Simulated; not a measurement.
# RbLuS2: Wannier functions and tight-binding models, part 3 of 4

Where do the localised orbitals of RbLuS2 sit, how far are they spread, and how do the settings change that? The runs, in order: PBE, anion s p, 6×6×6; PBE, anion s p, 4×4×4; PBE, anion p, 6×6×6; PBE, metal d and anion p, 6×6×6; PBE, metal d, 6×6×6; r2SCAN, anion s p, 6×6×6; r2SCAN, anion p, 6×6×6; r2SCAN, metal d, 6×6×6; HSE06, anion s p, 6×6×6 (level, trial orbitals, Wannier mesh).

Plane waves, PAW; no spin-orbit coupling unless a run is so named. The steps go on from the part before.

### 6 PBE, metal d, 6×6×6

The input, input.yaml:

```yaml
crystal:
  lattice:
    - [1.9884272488, 1.1480190074, 7.6358285434]
    - [-1.9884272488, 1.1480190074, 7.6358285434]
    - [0.0, -2.2960380147, 7.6358285434]
  atoms:
    - { symbol: Rb, position: [0.0, 0.0, 0.0] }
    - { symbol: Lu, position: [0.5, 0.5, 0.5] }
    - { symbol: S, position: [0.2297281989, 0.2297281989, 0.2297281989] }
    - { symbol: S, position: [0.7702718011, 0.7702718011, 0.7702718011] }
kpoints:
  mp_grid: { grid: [6, 6, 6] }
  band_path:
    path:
      - [[0.0, 0.0, 0.0], [0.5, 0.5, 0.5], [0.818263981874, 0.181736018126, 0.5]]
      - [[0.5, -0.181736018126, 0.181736018126], [0.5, 1.07501255003e-16, 9.490313786645e-17], [0.0, 0.0, 0.0], [0.340868009063, -0.340868009063, -1.303088958267e-17]]
      - [[0.659131990937, -5.094987178402e-17, 0.340868009063], [0.5, -9.948329811316e-17, 0.5], [0.0, 0.0, 0.0]]
    npoints: 10
hamiltonian:
  xc: pbe
scf:
  occupations: { method: fixed }
  n_extra_bands: 6
output:
  forces: false
  stress: false
  eigenvalues: true
  wannier:
    kmesh: [6, 6, 6]
    projections: [{ species: Lu, l: d, shell: 5 }]
    minimise: true
    write_hr: true
    conv_tol: 1.0e-08
    max_iter: 3000
```

Started as:

```
> dft run input.yaml --threads 4 --pin off --max-ram 3686MiB --backend cpu --events-out ev --progress --plain --runs-dir out
```

Standard output:

```text
Warning: RAYON_NUM_THREADS=4 ignored (pool sized by the plan → 4); use --threads N
basis.fft_grid_basis auto: the FFT boxes are laid along the combinations [[1, 0, -1], [0, 1, -1], [0, 0, 1]] of the cell's own vectors, 3.977, 3.977 and 7.974 Å long. The dense box has 27×27×54 points. Along the cell's own vectors, as sized, it would have 54×54×54, 4.00 times as many. Of the 12 symmetry operations that the crystal satisfies within crystal.symmetry.tolerance (time reversal apart; of a slab, those that keep its plane) the dense box along the cell's own vectors carries 12, and the one as laid loses 8 of those. basis.fft_grid_basis: typed keeps the cell's own vectors: state it where this run's energies or levels are differenced outside the engine with another run's, or held beside a run that keeps those vectors.
Lu: projections on atomic orbitals take those of the free atom [Kr 4d10] 4f14 5s2 5p6 5d1 6s2, of charge +0.00 (hamiltonian.pseudopotentials.projection_atoms); the dataset's partial waves leave at most 5.1e-5 of an orbital's norm unspanned inside its sphere
scf.n_extra_bands = 6 over 23 filled bands (N_el = 46.0): the run solves 29 bands
[... 10 set-up lines as earlier in the session ...]
Crystal: 4 atoms, lattice volume = 104.584 Å³
Basis set: ecut = 420 eV, 2035 PW (Γ), FFT grids on a1−a3, a2−a3, a3
Bands: 29, of which v1, the nominal top of the filled ones, is band 23 counted from 1 (22 counted from 0)
[... 2 set-up lines as earlier in the session ...]
k-points: 32 of 216
[... 10 set-up lines as earlier in the session ...]
SCF iter   1: F=—  HF=-19811.180630 eV  |F-HF|=—  |Δ(HF+E_count)|=         —  Δρ=6.93e-4  dr2=6.18e-4  ethr=1.77e-3  ⟨swp⟩=5.7  Hψ=3717  notcnv=0  defer=97
preconditioner: auto → Resta (q_TF=auto, 2.379 Å⁻¹)  ε∞=5.8  [insulator: Δε(μ)=2.276 eV  Ē_g=9.919 eV  n_scr=28 (ndim 8)  ℏωp=21.8 eV  f_vac=0.052  ε∞_Penn≈5.8]
SCF iter   2: F=—  HF=-19811.178970 eV  |F-HF|=—  |Δ(HF+E_count)|=   1.66e-3  Δρ=9.13e-4  dr2=5.48e-4  ethr=1.34e-6  ⟨swp⟩=3.9  Hψ=3136  notcnv=0  defer=126
SCF iter   3: F=—  HF=-19811.177641 eV  |F-HF|=—  |Δ(HF+E_count)|=   1.33e-3  Δρ=3.01e-4  dr2=9.51e-5  ethr=1.19e-6  ⟨swp⟩=3.0  Hψ=2059  notcnv=0  defer=126
SCF iter   4: F=—  HF=-19811.177550 eV  |F-HF|=—  |Δ(HF+E_count)|=   9.12e-5  Δρ=9.27e-5  dr2=1.06e-5  ethr=2.07e-7  ⟨swp⟩=3.0  Hψ=2031  notcnv=0  defer=122
SCF iter   5: F=—  HF=-19811.177554 eV  |F-HF|=—  |Δ(HF+E_count)|=   4.00e-6  Δρ=3.44e-5  dr2=1.24e-6  ethr=2.30e-8  ⟨swp⟩=2.0  Hψ=1604  notcnv=0  defer=125
SCF iter   6: F=—  HF=-19811.177555 eV  |F-HF|=—  |Δ(HF+E_count)|=   1.18e-6  Δρ=1.57e-5  dr2=1.30e-7  ethr=2.69e-9  ⟨swp⟩=2.0  Hψ=1615  notcnv=0  defer=125
SCF iter   7: F=—  HF=-19811.177554 eV  |F-HF|=—  |Δ(HF+E_count)|=   1.51e-6  Δρ=5.70e-6  dr2=1.92e-8  ethr=2.17e-10  ⟨swp⟩=13.7  Hψ=6421  notcnv=0
SCF iter   8: F=-19811.177554 eV  HF=-19811.177554 eV  |F-HF|=4.50e-9  |Δ(HF+E_count)|=   1.69e-7  Δρ=1.00e-6  dr2=7.91e-10  ethr=4.17e-11  ⟨swp⟩=4.5  Hψ=3282  notcnv=0
SCF 1 converged in 8 iterations: F = -19811.177554 eV  dr2 = 7.91e-10
NSCF: frozen V_eff on 73 k-points
NSCF: frozen V_eff on 35 k-points
the Wannier pass solved 35 of the 216 points of its mesh, and has the states at the others by symmetry: states obtained by the crystal's operations at points that were solved too leave a residual of 4.68e-13 eV (read by the count's bands and the next), within 8.33e-6 eV
NSCF: frozen V_eff on 35 k-points
the Wannier pass solved 35 of the 216 points of its mesh, and has the states at the others by symmetry: states obtained by the crystal's operations at points that were solved too leave a residual of 5.58e-13 eV (read by the count's bands and the next), within 8.33e-6 eV
NSCF: frozen V_eff on 35 k-points
the Wannier pass solved 35 of the 216 points of its mesh, and has the states at the others by symmetry: states obtained by the crystal's operations at points that were solved too leave a residual of 4.28e-13 eV (read by the count's bands and the next), within 8.33e-6 eV
SCF converged after 8 iterations
Free energy (F): -19811.177554 eV
Harris-Foulkes:  -19811.177554 eV  (|F-HF|=4.50e-9)
Internal energy: -19811.177554 eV  (E = F + TS)
E sigma→0 (E₀):  -19811.177554 eV
Fermi energy:    7.159307 eV
--- Per-component energies (eV) ---
  E_band       = -163.905402
  E_kinetic    = 827.114981
  E_local      = -9844.979599  (includes V_loc(G=0)·N_el)
  E_nonlocal   = 805.621649
  E_hartree    = 4157.403740
  E_xc         = -545.960058
  E_vxc        = -573.952574  (∫ρ·V_xc dr)
  E_paw        = -11192.099210  (= ΣΔE_a)
  E_vpaw       = 307.483378  (= ΣTr[D̂ρ^β])
  E_aug_tail   = 0.000034  (compensation charges beyond the density's cutoff)
  E_ewald      = -4018.279090
  E_smearing   = -0.000000  (= −TS)
  E_closure    = -0.000000  (closes the sum)
  Σ components = -19811.177554   (vs F -19811.177554, Δ=0.00e0)
--- Band table (eV; the first three rows and the last of 32) ---
  k-point 0: bands = ["-47.8187", "-18.9274", "-18.5613", "-18.4504", "-18.4504", "-4.5600", "-4.1556", "-2.8166", "-2.8166", "-2.4049", "3.4106", "3.4106", "3.4305", "3.4491", "3.4666", "3.4666", "3.4992", "3.9270", "5.4474", "5.4474", "6.8797", "7.1593", "7.1593", "10.3236", "10.8743", "10.9075", "10.9075", "12.7401", "12.8902"]
  k-point 1: bands = ["-47.8180", "-18.9122", "-18.5550", "-18.4810", "-18.4570", "-4.4102", "-4.0749", "-2.9503", "-2.8554", "-2.5008", "3.4065", "3.4189", "3.4363", "3.4500", "3.4523", "3.4657", "3.4862", "4.2369", "5.1615", "5.5393", "6.0980", "6.8363", "6.8700", "10.5467", "10.9327", "11.4630", "11.7870", "12.4150", "13.0725"]
  k-point 2: bands = ["-47.8166", "-18.8816", "-18.5460", "-18.5376", "-18.4703", "-4.1657", "-3.8902", "-3.1164", "-2.9314", "-2.6925", "3.4164", "3.4240", "3.4313", "3.4528", "3.4634", "3.4674", "3.4712", "4.2654", "4.7996", "5.3995", "5.6808", "6.3784", "6.4810", "10.0749", "11.6662", "12.1518", "12.3624", "12.9014", "13.5025"]
  k-point 31: bands = ["-47.8187", "-18.9284", "-18.5602", "-18.4504", "-18.4504", "-4.8063", "-3.6638", "-2.8167", "-2.8167", "-2.7011", "3.4083", "3.4099", "3.4099", "3.4489", "3.4666", "3.4666", "3.4992", "4.3875", "5.4857", "5.4857", "6.0812", "7.0693", "7.0693", "10.9358", "10.9719", "10.9719", "11.1916", "12.5333", "13.3778"]
Wannier search: line search 1 of at most 3000: gauge-dependent spread (as the search counts it) 2.2927175 Å², largest recent change 5.4e-1 Å² and fall left 5.6e-3 Å² against conv_tol 1.0e-8 Å², 0 stops escaped
```

It took 10 s on 4 threads of Arm Neoverse V2, shared host; peak memory 0.59 GiB.

wannier.win, as written (k points left out):

```
! dft wannier90 interface
! projections by site (counted from 0) and shell: 1 5D
! states of the run's bands (counted from 1): combinations of 24-32
! their least projectability: 0.1888
num_bands = 5
num_wann  = 5
num_iter  = 2000
conv_tol = 1e-8
conv_window = 5
guiding_centres = true
write_hr = true

begin unit_cell_cart
Ang
  1.9884272488069281  1.1480190073793335  7.635828543397494
  -1.9884272488069281  1.1480190073793335  7.635828543397494
  0.0  -2.2960380147086674  7.635828543405012
end unit_cell_cart

begin atoms_frac
Rb  0.0  0.0  0.0
Lu  0.5  0.5  0.5
S  0.2297281989  0.2297281989  0.2297281989
S  0.7702718011  0.7702718011  0.7702718011
end atoms_frac

mp_grid = 6 6 6
```

wannier.win names the bands that the functions span: combinations of 24-32 (counted from 1; 23 are filled). Combinations are drawn from entangled bands, so such a model needn't follow any one band.

The head of wannier.spreads.toml:

```toml
omega_i_ang2 = 45.06043302039582
omega_d_ang2 = 0.000000000000000004701547074717311
omega_od_ang2 = 1.636644704382852
omega_total_ang2 = 46.69707772477867
least_projectability = 0.18875671715130052
b_vectors_match_mmn = true
n_iter = 59
converged = true
rejected_fitted_steps = 2
```

The functions (centres in Å, on-site energies from the top of the filled bands):

| n | x | y | z | spread (Å²) | on-site (eV) | nearest atoms | distance (Å) |
| --- | --- | --- | --- | --- | --- | --- | --- |
| 1 | 0.000 | 0.000 | 11.454 | 5.970 | 4.398 | Lu2 | 0.00 |
| 2 | 0.000 | 0.000 | 11.454 | 14.404 | 6.113 | Lu2 | 0.00 |
| 3 | 0.000 | 0.000 | 11.454 | 14.389 | 6.111 | Lu2 | 0.00 |
| 4 | 0.000 | 0.000 | 11.454 | 5.976 | 4.395 | Lu2 | 0.00 |
| 5 | 0.000 | 0.000 | 11.454 | 5.958 | 4.404 | Lu2 | 0.00 |

Interpolated bands at the corners of the path, eV from the top of the filled bands:

| point | e1 | e2 | e3 | e4 | e5 |
| --- | --- | --- | --- | --- | --- |
| Γ | 3.75 | 3.75 | 4.49 | 5.73 | 5.73 |
| T | 3.81 | 3.81 | 4.47 | 6.43 | 6.43 |
| H_2 | 3.81 | 4.66 | 4.94 | 6.49 | 6.78 |
| H_0 | 3.81 | 4.66 | 4.95 | 6.49 | 6.78 |
| L | 2.76 | 5.28 | 5.73 | 7.03 | 7.09 |
| Γ | 3.75 | 3.75 | 4.49 | 5.73 | 5.73 |
| S_0 | 3.82 | 4.75 | 4.82 | 6.34 | 6.89 |
| S_2 | 3.82 | 4.75 | 4.82 | 6.34 | 6.89 |
| F | 2.39 | 5.56 | 5.65 | 6.60 | 6.80 |
| Γ | 3.75 | 3.75 | 4.49 | 5.73 | 5.73 |

Along the path each interpolated band stays within 0.14, 0.25, 0.74, 0.32, 1.06 eV of the nearest computed level, from the lowest band up.

Misses of an eV or more mean that the model does not follow those bands.

The least projectability is 0.19: some state is hardly reached by the trial orbitals.

### 7 r2SCAN, anion s p, 6×6×6

input.yaml: that of step 6 with these lines changed.

```diff
@@ -19,3 +19,3 @@
 hamiltonian:
-  xc: pbe
+  xc: r2scan
 scf:
@@ -29,3 +29,3 @@
     kmesh: [6, 6, 6]
-    projections: [{ species: Lu, l: d, shell: 5 }]
+    projections: [{ species: S, l: s, shell: 3 }, { species: S, l: p, shell: 3 }]
     minimise: true
```

Started as:

```
> dft run input.yaml --threads 4 --pin off --max-ram 3686MiB --backend cpu --events-out ev --progress --plain --runs-dir out
```

Standard output, shortened:

```text
Warning: RAYON_NUM_THREADS=4 ignored (pool sized by the plan → 4); use --threads N
[...]
Lu: projections on atomic orbitals take those of the free atom [Kr 4d10] 4f14 5s2 5p6 5d1 6s2, of charge +0.00 (hamiltonian.pseudopotentials.projection_atoms); the dataset's partial waves leave at most 5.1e-5 of an orbital's norm unspanned inside its sphere
scf.n_extra_bands = 6 over 23 filled bands (N_el = 46.0): the run solves 29 bands
[...]
[... 1 set-up line as earlier in the session ...]
[...]
SCF converged after 7 iterations
Free energy (F): -19841.768116 eV
[...]
E sigma→0 (E₀):  -19841.768116 eV
Fermi energy:    6.892596 eV
[...]
--- Band table (eV; the first three rows and the last of 32) ---
[...]
Wannier search: line search 1 of at most 3000: gauge-dependent spread (as the search counts it) 2.4924054 Å², largest recent change 6.5e-1 Å² and fall left 2.7e-2 Å² against conv_tol 1.0e-8 Å², 0 stops escaped
```

It took 8.6 s on 4 threads of Arm Neoverse V2, shared host; peak memory 0.71 GiB.

wannier.win names the bands that the functions span: 6-7, combinations of 11-23 (counted from 1; 23 are filled). Combinations are drawn from entangled bands, so such a model needn't follow any one band.

The head of wannier.spreads.toml:

```toml
omega_i_ang2 = 17.395645558848628
omega_d_ang2 = 0.018395086584178877
omega_od_ang2 = 1.458508470864227
omega_total_ang2 = 18.872549116297034
least_projectability = 0.5830145031379723
b_vectors_match_mmn = true
n_iter = 32
converged = true
rejected_fitted_steps = 0
```

The functions (centres in Å, on-site energies from the top of the filled bands):

| n | x | y | z | spread (Å²) | on-site (eV) | nearest atoms | distance (Å) |
| --- | --- | --- | --- | --- | --- | --- | --- |
| 1 | 0.000 | 0.000 | 5.832 | 1.774 | -6.000 | S3 | 0.57 |
| 2 | 0.000 | 0.000 | 17.076 | 1.774 | -6.000 | S4 | 0.57 |
| 3 | -0.362 | -0.209 | 5.078 | 2.554 | -3.566 | S3 | 0.46 |
| 4 | 0.362 | -0.209 | 5.078 | 2.554 | -3.566 | S3 | 0.46 |
| 5 | 0.000 | 0.418 | 5.078 | 2.554 | -3.566 | S3 | 0.46 |
| 6 | -0.362 | 0.209 | 17.830 | 2.554 | -3.566 | S4 | 0.46 |
| 7 | 0.362 | 0.209 | 17.830 | 2.554 | -3.566 | S4 | 0.46 |
| 8 | 0.000 | -0.418 | 17.830 | 2.554 | -3.566 | S4 | 0.46 |

Along the path each interpolated band stays within 0.00, 0.00, 0.03, 0.01, 0.01, 0.02, 0.01, 0.01 eV of the nearest computed level, from the lowest band up.

### 8 r2SCAN, anion p, 6×6×6

input.yaml: that of step 7 with these lines changed.

```diff
@@ -29,3 +29,3 @@
     kmesh: [6, 6, 6]
-    projections: [{ species: S, l: s, shell: 3 }, { species: S, l: p, shell: 3 }]
+    projections: [{ species: S, l: p, shell: 3 }]
     minimise: true
```

Started as:

```
> dft run input.yaml --threads 4 --pin off --max-ram 3686MiB --backend cpu --events-out ev --progress --plain --runs-dir out
```

Standard output, shortened:

```text
Warning: RAYON_NUM_THREADS=4 ignored (pool sized by the plan → 4); use --threads N
[...]
Lu: projections on atomic orbitals take those of the free atom [Kr 4d10] 4f14 5s2 5p6 5d1 6s2, of charge +0.00 (hamiltonian.pseudopotentials.projection_atoms); the dataset's partial waves leave at most 5.1e-5 of an orbital's norm unspanned inside its sphere
scf.n_extra_bands = 6 over 23 filled bands (N_el = 46.0): the run solves 29 bands
[...]
[... 1 set-up line as earlier in the session ...]
[...]
SCF converged after 7 iterations
Free energy (F): -19841.768116 eV
[...]
E sigma→0 (E₀):  -19841.768116 eV
Fermi energy:    6.892596 eV
[...]
--- Band table (eV; the first three rows and the last of 32) ---
[...]
Wannier search: line search 1 of at most 3000: gauge-dependent spread (as the search counts it) 0.1608583 Å², largest recent change 6.4e-3 Å² and fall left 8.0e-6 Å² against conv_tol 1.0e-8 Å², 0 stops escaped
```

Run time: 8.4 s. Hardware: 4 threads of Arm Neoverse V2, shared host; peak memory 0.71 GiB.

wannier.win names the bands that the functions span: combinations of 11-23 (counted from 1; 23 are filled). Combinations are drawn from entangled bands, so such a model needn't follow any one band.

The head of wannier.spreads.toml:

```toml
omega_i_ang2 = 14.605385405975284
omega_d_ang2 = 0.009036961057149562
omega_od_ang2 = 0.15147688026604117
omega_total_ang2 = 14.765899247298474
least_projectability = 0.8347043361971945
b_vectors_match_mmn = true
n_iter = 23
converged = true
rejected_fitted_steps = 0
```

The functions (centres in Å, on-site energies from the top of the filled bands):

| n | x | y | z | spread (Å²) | on-site (eV) | nearest atoms | distance (Å) |
| --- | --- | --- | --- | --- | --- | --- | --- |
| 1 | -0.004 | -0.002 | 5.230 | 2.451 | -1.630 | S3 | 0.03 |
| 2 | 0.033 | -0.049 | 5.123 | 2.466 | -1.714 | S3 | 0.15 |
| 3 | -0.027 | 0.052 | 5.123 | 2.466 | -1.714 | S3 | 0.15 |
| 4 | -0.004 | 0.002 | 17.678 | 2.451 | -1.630 | S4 | 0.03 |
| 5 | 0.033 | 0.049 | 17.784 | 2.466 | -1.714 | S4 | 0.15 |
| 6 | -0.027 | -0.052 | 17.784 | 2.466 | -1.714 | S4 | 0.15 |

Along the path each interpolated band stays within 0.03, 0.01, 0.01, 0.01, 0.01, 0.01 eV of the nearest computed level, from the lowest band up.

### 9 r2SCAN, metal d, 6×6×6

input.yaml: that of step 8 with these lines changed.

```diff
@@ -29,3 +29,3 @@
     kmesh: [6, 6, 6]
-    projections: [{ species: S, l: p, shell: 3 }]
+    projections: [{ species: Lu, l: d, shell: 5 }]
     minimise: true
```

Started as:

```
> dft run input.yaml --threads 4 --pin off --max-ram 3686MiB --backend cpu --events-out ev --progress --plain --runs-dir out
```

Standard output, shortened:

```text
Warning: RAYON_NUM_THREADS=4 ignored (pool sized by the plan → 4); use --threads N
[...]
Lu: projections on atomic orbitals take those of the free atom [Kr 4d10] 4f14 5s2 5p6 5d1 6s2, of charge +0.00 (hamiltonian.pseudopotentials.projection_atoms); the dataset's partial waves leave at most 5.1e-5 of an orbital's norm unspanned inside its sphere
scf.n_extra_bands = 6 over 23 filled bands (N_el = 46.0): the run solves 29 bands
[...]
[... 1 set-up line as earlier in the session ...]
[...]
SCF converged after 7 iterations
Free energy (F): -19841.768116 eV
[...]
E sigma→0 (E₀):  -19841.768116 eV
Fermi energy:    6.892596 eV
[...]
--- Band table (eV; the first three rows and the last of 32) ---
[...]
Wannier search: line search 1 of at most 3000: gauge-dependent spread (as the search counts it) 2.1554979 Å², largest recent change 5.2e-1 Å² and fall left 3.9e-3 Å² against conv_tol 1.0e-8 Å², 0 stops escaped
```

Wall time 17 s (4 threads of Arm Neoverse V2, shared host); peak memory 0.81 GiB.

wannier.win names the bands that the functions span: combinations of 24-32 (counted from 1; 23 are filled). Combinations are drawn from entangled bands, so such a model needn't follow any one band.

The head of wannier.spreads.toml:

```toml
omega_i_ang2 = 43.781459396811854
omega_d_ang2 = 0.0000000000000000034664136360701336
omega_od_ang2 = 1.563263884436428
omega_total_ang2 = 45.344723281248285
least_projectability = 0.18149217241480797
b_vectors_match_mmn = true
n_iter = 59
converged = true
rejected_fitted_steps = 2
```

The functions (centres in Å, on-site energies from the top of the filled bands):

| n | x | y | z | spread (Å²) | on-site (eV) | nearest atoms | distance (Å) |
| --- | --- | --- | --- | --- | --- | --- | --- |
| 1 | 0.000 | 0.000 | 11.454 | 5.990 | 4.867 | Lu2 | 0.00 |
| 2 | 0.000 | 0.000 | 11.454 | 13.703 | 6.647 | Lu2 | 0.00 |
| 3 | 0.000 | 0.000 | 11.454 | 13.681 | 6.644 | Lu2 | 0.00 |
| 4 | 0.000 | 0.000 | 11.454 | 5.999 | 4.862 | Lu2 | 0.00 |
| 5 | 0.000 | 0.000 | 11.454 | 5.973 | 4.873 | Lu2 | 0.00 |

Along the path each interpolated band stays within 0.15, 0.26, 0.78, 0.28, 1.12 eV of the nearest computed level, from the lowest band up.

Misses of an eV or more mean that the model does not follow those bands.

The least projectability is 0.18: some state is hardly reached by the trial orbitals.

### 10 HSE06, anion s p, 6×6×6

The input, input.yaml:

```yaml
crystal:
  lattice:
    - [1.9884272488, 1.1480190074, 7.6358285434]
    - [-1.9884272488, 1.1480190074, 7.6358285434]
    - [0.0, -2.2960380147, 7.6358285434]
  atoms:
    - { symbol: Rb, position: [0.0, 0.0, 0.0] }
    - { symbol: Lu, position: [0.5, 0.5, 0.5] }
    - { symbol: S, position: [0.2297281989, 0.2297281989, 0.2297281989] }
    - { symbol: S, position: [0.7702718011, 0.7702718011, 0.7702718011] }
kpoints:
  mp_grid: { grid: [6, 6, 6] }
  band_path:
    path:
      - [0.0, 0.0, 0.0]
      - [0.5, 0.5, 0.5]
      - [0.8182639819, 0.1817360181, 0.5]
      - [0.5, -0.1817360181, 0.1817360181]
      - [0.5, 0.0, 0.0]
      - [0.3408680091, -0.3408680091, 0.0]
      - [0.6591319909, 0.0, 0.3408680091]
      - [0.5, 0.0, 0.5]
      - [0.0, 0.5, 0.5]
      - [0.25, -0.375, -0.375]
    npoints: 1
hamiltonian:
  xc: hse06
scf:
  occupations: { method: fixed }
  n_extra_bands: 6
output:
  forces: false
  stress: false
  eigenvalues: true
  wannier:
    kmesh: [6, 6, 6]
    projections: [{ species: S, l: s, shell: 3 }, { species: S, l: p, shell: 3 }]
    minimise: true
    write_hr: true
    conv_tol: 1.0e-08
    max_iter: 3000
```

Started as:

```
> dft run input.yaml --threads 4 --pin off --max-ram 3686MiB --backend cpu --events-out ev --progress --plain --runs-dir out
```

Standard output, shortened:

```text
Warning: RAYON_NUM_THREADS=4 ignored (pool sized by the plan → 4); use --threads N
[...]
Lu: projections on atomic orbitals take those of the free atom [Kr 4d10] 4f14 5s2 5p6 5d1 6s2, of charge +0.00 (hamiltonian.pseudopotentials.projection_atoms); the dataset's partial waves leave at most 5.1e-5 of an orbital's norm unspanned inside its sphere
scf.n_extra_bands = 6 over 23 filled bands (N_el = 46.0): the run solves 29 bands
[...]
[... 1 set-up line as earlier in the session ...]
[...]
Free energy (F): -19815.043315 eV
Frozen-core exchange: fock
[...]
E sigma→0 (E₀):  -19815.043315 eV
Fermi energy:    6.498272 eV
[...]
--- Band table (eV; the first three rows and the last of 32) ---
[...]
Wannier search: line search 1 of at most 3000: gauge-dependent spread (as the search counts it) 2.7834018 Å², largest recent change 5.1e-1 Å² and fall left 2.5e-2 Å² against conv_tol 1.0e-8 Å², 0 stops escaped
```

Wall time 8.9 min (4 threads of Arm Neoverse V2, shared host); peak memory 3 GiB.

wannier.win names the bands that the functions span: 6-7, 18-23 (counted from 1; 23 are filled).

The head of wannier.spreads.toml:

```toml
omega_i_ang2 = 15.155538076972334
omega_d_ang2 = 0.011938240653356037
omega_od_ang2 = 1.4801648409903423
omega_total_ang2 = 16.647641158616032
least_projectability = 0.6496283136301093
b_vectors_match_mmn = true
n_iter = 34
converged = true
rejected_fitted_steps = 0
```

The functions (centres in Å, on-site energies from the top of the filled bands):

| n | x | y | z | spread (Å²) | on-site (eV) | nearest atoms | distance (Å) |
| --- | --- | --- | --- | --- | --- | --- | --- |
| 1 | 0.000 | 0.000 | 5.792 | 1.586 | -5.537 | S3 | 0.53 |
| 2 | 0.000 | 0.000 | 17.115 | 1.586 | -5.537 | S4 | 0.53 |
| 3 | -0.388 | -0.224 | 5.087 | 2.246 | -4.033 | S3 | 0.48 |
| 4 | 0.388 | -0.224 | 5.087 | 2.246 | -4.033 | S3 | 0.48 |
| 5 | 0.000 | 0.447 | 5.087 | 2.246 | -4.033 | S3 | 0.48 |
| 6 | -0.388 | 0.224 | 17.820 | 2.246 | -4.033 | S4 | 0.48 |
| 7 | 0.388 | 0.224 | 17.820 | 2.246 | -4.033 | S4 | 0.48 |
| 8 | 0.000 | -0.447 | 17.820 | 2.246 | -4.033 | S4 | 0.48 |

(Continued in part 4 of 4.)
